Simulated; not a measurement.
# HSBr (triplet): one geometry, many settings at distance Br1–H2 along a hydrogen transfer = 1.321 Å

Aim: run HSBr (triplet) at one geometry under a spread of methods and options, and see what each costs and gives.

Program: an electronic-structure code, Gaussian basis. Level of theory: the settings change from run to run. These are calculated values, not measurements.

10 further runs of the same task are left out: 2 for a mislabelled method, 8 that didn't finish.

## (1) The system

The geometry derives from fragments relaxed apart (PBE0/def2-TZVP) and kept rigid, so it is no stationary point. A hydrogen atom is moved between rigid fragments. No spin-orbit coupling is included. The filled d shell of Br may be among the frozen orbitals whatever the setting's name suggests; the logs give the count.

3 atoms, charge 0, spin multiplicity 3.

Atoms are counted from 1 here; the program's logs count them from 0.

Bond lengths: Br1–H2 1.321 Å.

As a file:

```xyz
3
charge 0, multiplicity 3
Br    0.0000    0.0000   -1.4930
H     0.0000    0.0000   -0.1720
S     0.0000    0.0000    1.6650
```

## (2) BCCD on ROHF/cc-pVDZ

The input, in.yaml:

```yaml
crystal:
  periodic: [false, false, false]
  atoms:
    - {symbol: Br, position_ang: [0.000000, 0.000000, -1.493000]}
    - {symbol: H, position_ang: [0.000000, 0.000000, -0.172000]}
    - {symbol: S, position_ang: [0.000000, 0.000000, 1.665000]}
basis:
  gaussian: {orbitals: cc-pVDZ}
magnetization: {spin_polarized: false, initial_magnetization: 2}
correlation: {method: bccd, electrons: outside_noble_gas}
```

The run is started by

```
$ dft run in.yaml --threads 1 --pin off --events-out ev --progress --plain --max-ram 2393MiB
```

Output (excerpt; [...] marks lines left out):

```text
Functional definition: HF
  name "HF"
  cite "Fock, Z. Phys. 61, 126 (1930) doi:10.1007/BF01340294"
  parent pbe
[...]
557 factors; integrals over basis functions are off by at most 1.0e-3 eV
[...]
mean field -80829.52258705 eV, -2970.4301668558 hartree, gradient 2.0e-7 eV, S^2 2.000000; 11 other end points of the search recorded, 0 dependent functions left out
[...]
determinant -80829.52258705 eV, -2970.4301668558 hartree, with singles and doubles -80836.45105412 eV, -2970.6847833244 hartree
determinant -80829.49577980 eV, -2970.4291817074 hartree, with singles and doubles -80836.39602319 eV, -2970.6827609749 hartree
determinant -80829.52258705 eV, -2970.4301668558 hartree, with singles and doubles -80836.45096782 eV, -2970.6847801530 hartree
determinant -80829.49577980 eV, -2970.4291817074 hartree, with singles and doubles -80836.39598035 eV, -2970.6827594007 hartree
19 core orbitals not correlated: weight in the atoms' cores, before any rotation towards them, 1.000 or more for the frozen orbitals, at most 0.000 for the correlated occupied ones
reference -80829.52258705 eV, -2970.4301668558 hartree; 8, 6 occupied and 23, 25 virtual orbitals, 557 factors
second order -5.99095095 eV of doubles, -0.08151830 eV of singles
cycle   1  -6.92867362 eV  change   -2.9e-4 eV  update   2.9e-3
[...]
cycle   7  -6.92712651 eV  change    1.3e-6 eV  update   9.0e-6
Total energy: -80836.44971356 eV, -2970.6847340596 hartree
```

Run time: 9 s. Hardware: 1 thread of Arm Neoverse V1, shared host.

From the report: correlation -6.9271 eV; largest double amplitude 0.04.

## (3) BCCD(T) on UHF/6-31G

The input, in.yaml:

```yaml
crystal:
  periodic: [false, false, false]
  atoms:
    - {symbol: Br, position_ang: [0.000000, 0.000000, -1.493000]}
    - {symbol: H, position_ang: [0.000000, 0.000000, -0.172000]}
    - {symbol: S, position_ang: [0.000000, 0.000000, 1.665000]}
basis:
  gaussian: {orbitals: 6-31G}
magnetization: {spin_polarized: true, initial_magnetization: 2}
correlation: {method: bccd_t, electrons: valence}
```

Launched as before.

Output (excerpt; [...] marks lines left out):

```text
Functional definition: HF
  name "HF"
  cite "Fock, Z. Phys. 61, 126 (1930) doi:10.1007/BF01340294"
  parent pbe
[...]
431 factors; integrals over basis functions are off by at most 5.7e-4 eV
[...]
mean field -80819.49780858 eV, -2970.0617630423 hartree, gradient 3.3e-6 eV, S^2 2.006712; 7 other end points of the search recorded, 0 dependent functions left out
determinant -80819.49780858 eV, -2970.0617630423 hartree, with singles and doubles -80825.10874487 eV, -2970.2679611475 hartree
determinant -80819.42129611 eV, -2970.0589512607 hartree, with singles and doubles -80824.96145665 eV, -2970.2625484055 hartree
determinant -80819.49780858 eV, -2970.0617630423 hartree, with singles and doubles -80825.10802896 eV, -2970.2679348384 hartree
determinant -80819.42129611 eV, -2970.0589512607 hartree, with singles and doubles -80824.96014131 eV, -2970.2625000674 hartree
14 core orbitals not correlated: weight in the atoms' cores, before any rotation towards them, 1.000 or more for the frozen orbitals, at most 0.000 for the correlated occupied ones
reference -80819.49780858 eV, -2970.0617630423 hartree; 13, 11 occupied and 17, 19 virtual orbitals, 431 factors
second order -5.43727241 eV of doubles, -0.00000000 eV of singles
cycle   1  -5.60610631 eV  change    4.1e-3 eV  update   3.3e-3
[...]
cycle   6  -5.60401953 eV  change   -2.9e-7 eV  update   7.6e-6
perturbative correction -0.05073742 eV, -0.0018645657 hartree
Total energy: -80825.15256553 eV, -2970.2695715272 hartree
```

It took 6 s on 1 thread of Arm Neoverse V1, shared host.

From the report: ⟨S²⟩ of the determinant 2.007 (pure triplet: 2.00); correlation -5.6548 eV; largest double amplitude 0.05.

## (4) MP2 on ROHF/cc-pVDZ

The input, in.yaml:

```yaml
crystal:
  periodic: [false, false, false]
  atoms:
    - {symbol: Br, position_ang: [0.000000, 0.000000, -1.493000]}
    - {symbol: H, position_ang: [0.000000, 0.000000, -0.172000]}
    - {symbol: S, position_ang: [0.000000, 0.000000, 1.665000]}
basis:
  gaussian: {orbitals: cc-pVDZ}
magnetization: {spin_polarized: false, initial_magnetization: 2}
correlation: {method: mp2, electrons: outside_noble_gas}
accuracy: high
```

The command is unchanged.

Output (excerpt; [...] marks lines left out):

```text
Functional definition: HF
  name "HF"
  cite "Fock, Z. Phys. 61, 126 (1930) doi:10.1007/BF01340294"
  parent pbe
[...]
931 factors; integrals over basis functions are off by at most 4.6e-9 eV
[...]
mean field -80829.52262580 eV, -2970.4301682800 hartree, gradient 1.3e-8 eV, S^2 2.000000; 10 other end points of the search recorded, 0 dependent functions left out
[...]
19 core orbitals not correlated: weight in the atoms' cores, before any rotation towards them, 1.000 or more for the frozen orbitals, at most 0.000 for the correlated occupied ones
reference -80829.52262580 eV, -2970.4301682800 hartree; 8, 6 occupied and 23, 25 virtual orbitals, 931 factors
second order -5.99096053 eV of doubles, -0.08151878 eV of singles
Total energy: -80835.59510512 eV, -2970.6533277787 hartree
```

Wall time 6.5 s (1 thread of Arm Neoverse V1, shared host).

## (5) CCSDT(Q)/B on UHF/STO-3G

The input, in.yaml:

```yaml
crystal:
  periodic: [false, false, false]
  atoms:
    - {symbol: Br, position_ang: [0.000000, 0.000000, -1.493000]}
    - {symbol: H, position_ang: [0.000000, 0.000000, -0.172000]}
    - {symbol: S, position_ang: [0.000000, 0.000000, 1.665000]}
basis:
  gaussian: {orbitals: STO-3G}
magnetization: {spin_polarized: true, initial_magnetization: 2}
correlation: {method: ccsdt_q_b, electrons: outside_noble_gas}
```

Same command.

Output (excerpt; [...] marks lines left out):

```text
Functional definition: HF
  name "HF"
  cite "Fock, Z. Phys. 61, 126 (1930) doi:10.1007/BF01340294"
  parent pbe
[...]
357 factors; integrals over basis functions are off by at most 6.6e-8 eV
[...]
mean field -79956.38344632 eV, -2938.3428952690 hartree, gradient 2.6e-6 eV, S^2 2.002307; 7 other end points of the search recorded, 0 dependent functions left out
determinant -79956.38344632 eV, -2938.3428952690 hartree, with singles and doubles -79956.79196305 eV, -2938.3579079821 hartree
determinant -79956.23311334 eV, -2938.3373706339 hartree, with singles and doubles -79956.70951617 eV, -2938.3548781150 hartree
determinant -79956.38344632 eV, -2938.3428952690 hartree, with singles and doubles -79956.79195432 eV, -2938.3579076609 hartree
determinant -79956.23311334 eV, -2938.3373706339 hartree, with singles and doubles -79956.70953352 eV, -2938.3548787525 hartree
19 core orbitals not correlated: weight in the atoms' cores, before any rotation towards them, 0.998 or more for the frozen orbitals, at most 0.000 for the correlated occupied ones
reference -79956.38344632 eV, -2938.3428952690 hartree; 8, 6 occupied and 1, 3 virtual orbitals, 357 factors
second order -0.29681656 eV of doubles, -0.00000000 eV of singles
cycle   1  -0.37049352 eV  change   -7.4e-2 eV  update   2.1e-2
[...]
cycle  11  -0.40871286 eV  change   -2.7e-7 eV  update   6.6e-7
perturbative correction -0.00000035 eV, -0.0000000130 hartree
Total energy: -79956.79215953 eV, -2938.3579152025 hartree
```

Run time: 1.1 s. Hardware: 1 thread of Arm Neoverse V1, shared host.

From the report: ⟨S²⟩ of the determinant 2.002 (pure triplet: 2.00); correlation -0.4087 eV; T1 0.003; largest double amplitude 0.06.

## (6) NEVPT2(14,8)/cc-pVDZ

The input, in.yaml:

```yaml
crystal:
  periodic: [false, false, false]
  atoms:
    - {symbol: Br, position_ang: [0.000000, 0.000000, -1.493000]}
    - {symbol: H, position_ang: [0.000000, 0.000000, -0.172000]}
    - {symbol: S, position_ang: [0.000000, 0.000000, 1.665000]}
basis:
  gaussian: {orbitals: cc-pVDZ}
magnetization: {spin_polarized: false, initial_magnetization: 2}
hamiltonian: {pseudopotentials: {relativity: scalar}}
correlation: {method: sc_nevpt2, electrons: outside_noble_gas, active_space: {window: {electrons: 14, orbitals: 8}, states: [{multiplicity: 3, weights: [1, 1]}]}}
```

Same command.

Output (excerpt; [...] marks lines left out):

```text
Functional definition: HF
  name "HF"
  cite "Fock, Z. Phys. 61, 126 (1930) doi:10.1007/BF01340294"
  parent pbe
[...]
936 factors; integrals over basis functions are off by at most 2.1e-7 eV
[...]
mean field -81526.64012291 eV, -2996.0487637754 hartree, gradient 4.6e-6 eV, S^2 2.000000; 10 other end points of the search recorded, 0 dependent functions left out
reference -81526.64012291 eV, -2996.0487637754 hartree; 27, 25 occupied and 23, 25 virtual orbitals, 936 factors
state -81526.63042604 eV, -2996.0484074223 hartree
state -81526.63042604 eV, -2996.0484074223 hartree
state -81526.63042604 eV, -2996.0484074223 hartree; corrected -81531.93615979 eV, -2996.2433895411 hartree
state -81526.63042604 eV, -2996.0484074223 hartree; corrected -81531.93615979 eV, -2996.2433895411 hartree
Total energy: -81531.93615979 eV, -2996.2433895411 hartree
Relativity: scalar
```

Run time: 7.5 s. Hardware: 1 thread of Arm Neoverse V1, shared host.

From the report: 16 determinants; active occupations (of the averaged states) 2.00, 2.00, 2.00, 2.00, 2.00, 1.50, 1.50, 1.00.

## (7) CASCI(2,4)/6-31G

The input, in.yaml:

```yaml
crystal:
  periodic: [false, false, false]
  atoms:
    - {symbol: Br, position_ang: [0.000000, 0.000000, -1.493000]}
    - {symbol: H, position_ang: [0.000000, 0.000000, -0.172000]}
    - {symbol: S, position_ang: [0.000000, 0.000000, 1.665000]}
basis:
  gaussian: {orbitals: 6-31G}
magnetization: {spin_polarized: false, initial_magnetization: 2}
correlation: {active_space: {window: {electrons: 2, orbitals: 4}, fixed_orbitals: true}}
```

Launched as before.

Output:

```text
Functional definition: HF
  name "HF"
  cite "Fock, Z. Phys. 61, 126 (1930) doi:10.1007/BF01340294"
  parent pbe
  exchange = exact_x
  correlation = 0
431 factors; integrals over basis functions are off by at most 5.7e-4 eV
mean field evaluation 1: about -80818.4592 eV, gradient 1.2e1 eV
mean field evaluation 2: about -80818.4617 eV, gradient 1.2e1 eV
mean field evaluation 4: about -80819.4504 eV, gradient 7.2e-1 eV
mean field evaluation 8: about -80819.4570 eV, gradient 2.2e-3 eV
mean field evaluation 16: about -80819.3835 eV, gradient 4.0e-1 eV
mean field evaluation 32: about -80819.2355 eV, gradient 4.9e0 eV
mean field evaluation 64: about -80815.8532 eV, gradient 1.5e0 eV
mean field evaluation 96: about -80819.3820 eV, gradient 1.1e0 eV
mean field -80819.45704883 eV, -2970.0602651489 hartree, gradient 7.6e-6 eV, S^2 2.000000; 11 other end points of the search recorded, 0 dependent functions left out
reference -80819.45704883 eV, -2970.0602651489 hartree; 27, 25 occupied and 17, 19 virtual orbitals, 431 factors
state -80819.45704883 eV, -2970.0602651489 hartree
Total energy: -80819.45704883 eV, -2970.0602651489 hartree
```

It took 2.4 s on 1 thread of Arm Neoverse V1, shared host.

From the report: 6 determinants; active occupations 1.00, 1.00, 0.00, 0.00. With so small a space the active step adds no correlation: the energy is the mean field's.

## (8) CCSDT on UHF/def2-SVP

The input, in.yaml:

```yaml
crystal:
  periodic: [false, false, false]
  atoms:
    - {symbol: Br, position_ang: [0.000000, 0.000000, -1.493000]}
    - {symbol: H, position_ang: [0.000000, 0.000000, -0.172000]}
    - {symbol: S, position_ang: [0.000000, 0.000000, 1.665000]}
basis:
  gaussian: {orbitals: def2-SVP}
magnetization: {spin_polarized: true, initial_magnetization: 2}
correlation: {method: ccsdt, electrons: outside_noble_gas}
scf: {lower_state_search: light}
```

The command is unchanged.

Output (excerpt; [...] marks lines left out):

```text
Functional definition: HF
  name "HF"
  cite "Fock, Z. Phys. 61, 126 (1930) doi:10.1007/BF01340294"
  parent pbe
[...]
831 factors; integrals over basis functions are off by at most 1.4e-7 eV
[...]
mean field -80818.36686754 eV, -2970.0202017254 hartree, gradient 3.1e-6 eV, S^2 2.010606; 7 other end points of the search recorded, 0 dependent functions left out
determinant -80818.36686754 eV, -2970.0202017254 hartree, with singles and doubles -80825.26704934 eV, -2970.2737787297 hartree
determinant -80818.34613242 eV, -2970.0194397239 hartree, with singles and doubles -80825.22832176 eV, -2970.2723555172 hartree
determinant -80818.36686754 eV, -2970.0202017254 hartree, with singles and doubles -80825.26699641 eV, -2970.2737767843 hartree
determinant -80818.34613242 eV, -2970.0194397239 hartree, with singles and doubles -80825.22827027 eV, -2970.2723536250 hartree
19 core orbitals not correlated: weight in the atoms' cores, before any rotation towards them, 1.000 or more for the frozen orbitals, at most 0.000 for the correlated occupied ones
reference -80818.36686754 eV, -2970.0202017254 hartree; 8, 6 occupied and 28, 30 virtual orbitals, 831 factors
second order -6.01280709 eV of doubles, -0.00000000 eV of singles
cycle   1  -6.69684074 eV  change   -6.8e-1 eV  update   5.9e-2
[...]
cycle  15  -7.03664375 eV  change    4.4e-7 eV  update   8.7e-7
Total energy: -80825.40351129 eV, -2970.2787936137 hartree
```

It took 20 s on 1 thread of Arm Neoverse V1, shared host.

From the report: ⟨S²⟩ of the determinant 2.011 (pure triplet: 2.00); correlation -7.0366 eV; T1 0.008; largest double amplitude 0.05.

## (9) BCCD(T) on ROHF/cc-pVDZ

The input, in.yaml:

```yaml
crystal:
  periodic: [false, false, false]
  atoms:
    - {symbol: Br, position_ang: [0.000000, 0.000000, -1.493000]}
    - {symbol: H, position_ang: [0.000000, 0.000000, -0.172000]}
    - {symbol: S, position_ang: [0.000000, 0.000000, 1.665000]}
basis:
  gaussian: {orbitals: cc-pVDZ}
magnetization: {spin_polarized: false, initial_magnetization: 2}
hamiltonian: {pseudopotentials: {relativity: scalar}}
correlation: {method: bccd_t, electrons: valence}
output: {forces: true}
```

The command is unchanged.

Output (excerpt; [...] marks lines left out):

```text
Functional definition: HF
  name "HF"
  cite "Fock, Z. Phys. 61, 126 (1930) doi:10.1007/BF01340294"
  parent pbe
[...]
557 factors; integrals over basis functions are off by at most 1.1e-3 eV
[...]
mean field -81526.64008495 eV, -2996.0487623804 hartree, gradient 3.7e-6 eV, S^2 2.000000; 11 other end points of the search recorded, 0 dependent functions left out
[...]
determinant -81526.64008495 eV, -2996.0487623804 hartree, with singles and doubles -81533.88563657 eV, -2996.3150314913 hartree
determinant -81526.62327164 eV, -2996.0481445027 hartree, with singles and doubles -81533.84100342 eV, -2996.3133912535 hartree
determinant -81526.64008495 eV, -2996.0487623804 hartree, with singles and doubles -81533.88546478 eV, -2996.3150251783 hartree
determinant -81526.62327164 eV, -2996.0481445027 hartree, with singles and doubles -81533.84085137 eV, -2996.3133856656 hartree
14 core orbitals not correlated: weight in the atoms' cores, before any rotation towards them, 1.000 or more for the frozen orbitals, at most 0.000 for the correlated occupied ones
reference -81526.64008495 eV, -2996.0487623804 hartree; 13, 11 occupied and 23, 25 virtual orbitals, 557 factors
second order -6.35669487 eV of doubles, -0.08149264 eV of singles
cycle   1  -7.24508579 eV  change    2.9e-4 eV  update   3.0e-3
[...]
cycle  15  -7.24349798 eV  change   -6.4e-9 eV  update   1.3e-8
perturbative correction -0.12347490 eV, -0.0045376191 hartree
[...]
Total energy: -81534.00705783 eV, -2996.3194936404 hartree
Relativity: scalar
Atom 0 at     0.000000     0.000000    -1.493000 Å, force    -0.000000    -0.000000    -4.456053 eV/Å
Atom 1 at     0.000000     0.000000    -0.172000 Å, force     0.000000    -0.000000     3.097420 eV/Å
Atom 2 at     0.000000     0.000000     1.665000 Å, force    -0.000000    -0.000000     1.358633 eV/Å
Dipole moment:     0.000000    -0.000000     0.216113 e Å
```

Wall time 74 s (1 thread of Arm Neoverse V1, shared host).

From the report: correlation -7.3670 eV; largest double amplitude 0.04.

## (10) The runs in one table

Where basis and cores are those of an earlier UCCSDT(Q)/cc-pVDZ run (-80836.5873 eV), and the state is the same kind, the miss against it is given.

```tsv
level	correlated	functions	energy (eV)	from UCCSDT(Q) (meV)	time
BCCD on ROHF/cc-pVDZ	outside noble gas	50	-80836.4497	137.5	9 s
BCCD(T) on UHF/6-31G	valence	44	-80825.1526		6 s
MP2 on ROHF/cc-pVDZ	outside noble gas	50	-80835.5951	992.1	6.5 s
CCSDT(Q)/B on UHF/STO-3G	outside noble gas	28	-79956.7922		1.1 s
NEVPT2(14,8)/cc-pVDZ (mean of several states, relativity set)	outside noble gas	50	-81531.9362		7.5 s
CASCI(2,4)/6-31G		44	-80819.4570		2.4 s
CCSDT on UHF/def2-SVP	outside noble gas	55	-80825.4035		20 s
BCCD(T) on ROHF/cc-pVDZ (relativity set)	valence	50	-81534.0071		74 s
```

## (11) Outcome

```
quantity                                           value
    runs                                               8
quickest                 CCSDT(Q)/B on UHF/STO-3G, 1.1 s
 slowest  BCCD(T) on ROHF/cc-pVDZ (relativity set), 74 s
```

In words: Total energies in different bases, with other cores or another treatment of relativity can't be set against each other. BCCD(T) on ROHF/cc-pVDZ (relativity set) took 65 times as long as CCSDT(Q)/B on UHF/STO-3G; the jobs differ in more than the method. Among the correlated runs with a miss given, it spans +138 to +992 meV.
